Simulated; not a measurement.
**YClF₂: Born-Oppenheimer dynamics**

Aim: follow YClF₂ for 20 steps at constant energy (500 K) and see how far bonds stretch and how energy moves between motion and potential.

Method: revPBE/def2-SVP with D3(BJ) dispersion; program: unnamed code, Gaussian basis.

## 1. The geometry

The structure was relaxed beforehand with PBE0-D4 in a triple-zeta def2 set. Y takes the def2 core potential; no spin-orbit term is included.

SMILES `[F][Y]([F])[Cl]`, 4 atoms, charge 0, spin multiplicity 1.

Atoms are counted from 1 here; the program's logs count them from 0.

Bond lengths: F1–Y2 1.982 Å, Y2–F3 1.982 Å, Y2–Cl4 2.466 Å. Angles: F1–Y2–F3 117.5°, F1–Y2–Cl4 121.2°, F3–Y2–Cl4 121.2°.

## 2. Dynamics

The input, in.yaml:

```yaml
crystal:
  periodic: [false, false, false]
  atoms:
    - {symbol: F, position_ang: [-1.318062, -0.875811, 1.273588]}
    - {symbol: Y, position_ang: [0.040591, -0.080185, 0.069670]}
    - {symbol: F, position_ang: [1.938114, -0.555227, 0.389230]}
    - {symbol: Cl, position_ang: [-0.605143, 1.451023, -1.752788]}
basis:
  gaussian: {orbitals: def2-SVP}
hamiltonian: {xc: {name: revPBE}, dispersion: d3bj}
md: {timestep: 0.5 fs, n_steps: 20, ensemble: nve, temperature: 500, initial_velocities: maxwell_boltzmann, seed: 462}
```

The run is started by

```sh
> dft run in.yaml --threads 4 --pin off --events-out ev --progress --plain --max-ram 10444MiB
```

Log (excerpt; [...] marks lines left out):

```text
Functional definition: revPBE
  name "revPBE"
  cite "Zhang & Yang, Phys. Rev. Lett. 80, 890 (1998) doi:10.1103/PhysRevLett.80.890"
  cite "Perdew, Burke & Ernzerhof, Phys. Rev. Lett. 77, 3865 (1996) doi:10.1103/PhysRevLett.77.3865"
[...]
780 factors; their error is unknown
[...]
mean field -18994.88925016 eV, -698.0493047449 hartree, gradient 2.3e-5 eV, S^2 0.000000; 0 other end points of the search recorded, 0 dependent functions left out
[...]
reference -18994.88932625 eV, -698.0493075413 hartree; 23, 23 occupied and 54, 54 virtual orbitals, 780 factors
md step     0: t =     0.00 fs  T =   500.0 K  F+E_penalty+E_count = -18995.01550380 eV  E_kin = 0.129260 eV  conserved = -18994.88624380 eV  (25 SCF iters)
[...]
md step     5: t =     2.50 fs  T =   504.4 K  F+E_penalty+E_count = -18995.01665584 eV  E_kin = 0.130410 eV  conserved = -18994.88624631 eV  (28 SCF iters)
[...]
md step    10: t =     5.00 fs  T =   464.2 K  F+E_penalty+E_count = -18995.00624264 eV  E_kin = 0.120002 eV  conserved = -18994.88624030 eV  (28 SCF iters)
[...]
md step    15: t =     7.50 fs  T =   387.8 K  F+E_penalty+E_count = -18994.98648011 eV  E_kin = 0.100252 eV  conserved = -18994.88622830 eV  (29 SCF iters)
[...]
md step    19: t =     9.50 fs  T =   312.4 K  F+E_penalty+E_count = -18994.96698901 eV  E_kin = 0.080772 eV  conserved = -18994.88621675 eV  (29 SCF iters)
[...]
md step    20: t =    10.00 fs  T =   293.1 K  F+E_penalty+E_count = -18994.96197597 eV  E_kin = 0.075762 eV  conserved = -18994.88621384 eV  (26 SCF iters)
Total energy: -18994.96205356 eV, -698.0519802205 hartree
Atom 0 at    -1.373840    -0.877568     1.287624 Å, force     0.492182     0.295645    -0.448136 eV/Å
Atom 1 at     0.036873    -0.070980     0.056527 Å, force     0.351181    -1.054742     1.277162 eV/Å
Atom 2 at     1.987915    -0.544434     0.371880 Å, force    -0.590995     0.155270    -0.111084 eV/Å
Atom 3 at    -0.592616     1.423096    -1.718051 Å, force    -0.252368     0.603827    -0.717942 eV/Å
Dipole moment:     0.016321    -0.033012     0.024146 e Å
```

Run time: 15 s. Hardware: 4 threads of Arm Neoverse V1, shared host.

## 3. The trajectory

Step by step, with energies from the first frame:

```
time (fs)  T (K)  potential (meV)  conserved (meV)  Y2–Cl4 (Å)
      0.0    500              0.0             0.00       2.466
      0.5    504             -1.2             0.00       2.463
      1.0    507             -1.9             0.00       2.459
      1.5    508             -2.1             0.00       2.456
      2.0    507             -1.9             0.00       2.452
      2.5    504             -1.2             0.00       2.449
      3.0    500              0.0             0.00       2.445
      3.5    493              1.7             0.00       2.442
      4.0    485              3.8             0.00       2.438
      4.5    476              6.3             0.00       2.435
      5.0    464              9.3             0.00       2.432
      5.5    451             12.6             0.01       2.429
      6.0    437             16.3             0.01       2.425
      6.5    422             20.3             0.01       2.422
      7.0    405             24.5             0.01       2.419
      7.5    388             29.0             0.02       2.417
      8.0    370             33.7             0.02       2.414
      8.5    351             38.6             0.02       2.411
      9.0    332             43.5             0.02       2.409
      9.5    312             48.5             0.03       2.406
     10.0    293             53.5             0.03       2.404
```

Positions (Å) and forces (eV/Å) at 10.0 fs:

```xyz
4

F    -1.374   -0.878    1.288    0.492    0.296   -0.448
Y     0.037   -0.071    0.057    0.351   -1.055    1.277
F     1.988   -0.544    0.372   -0.591    0.155   -0.111
Cl   -0.593    1.423   -1.718   -0.252    0.604   -0.718
```

## 4. Outcome

```
                              quantity                          value
                                length             20 steps of 0.5 fs
     temperature, first and last frame                     500, 293 K
              temperature, second half  mean 384 K, from 293 to 464 K
                swing of the potential                         56 meV
largest change of the conserved energy                       0.03 meV
                       range of Y2–Cl4               2.404 to 2.466 Å
```

In words: From 500 K at the start the temperature swings between 293 and 508 K: with 4 atoms it has no steady value yet; starting near a minimum, about half of the kinetic energy flows into the potential. The conserved energy moves by 0.03 meV, 0.1 % of the potential's swing, so the step is short enough for this stretch. Y2–Cl4 swings most, by 0.06 Å; no bond breaks. A run of 10 fs gives no averages.
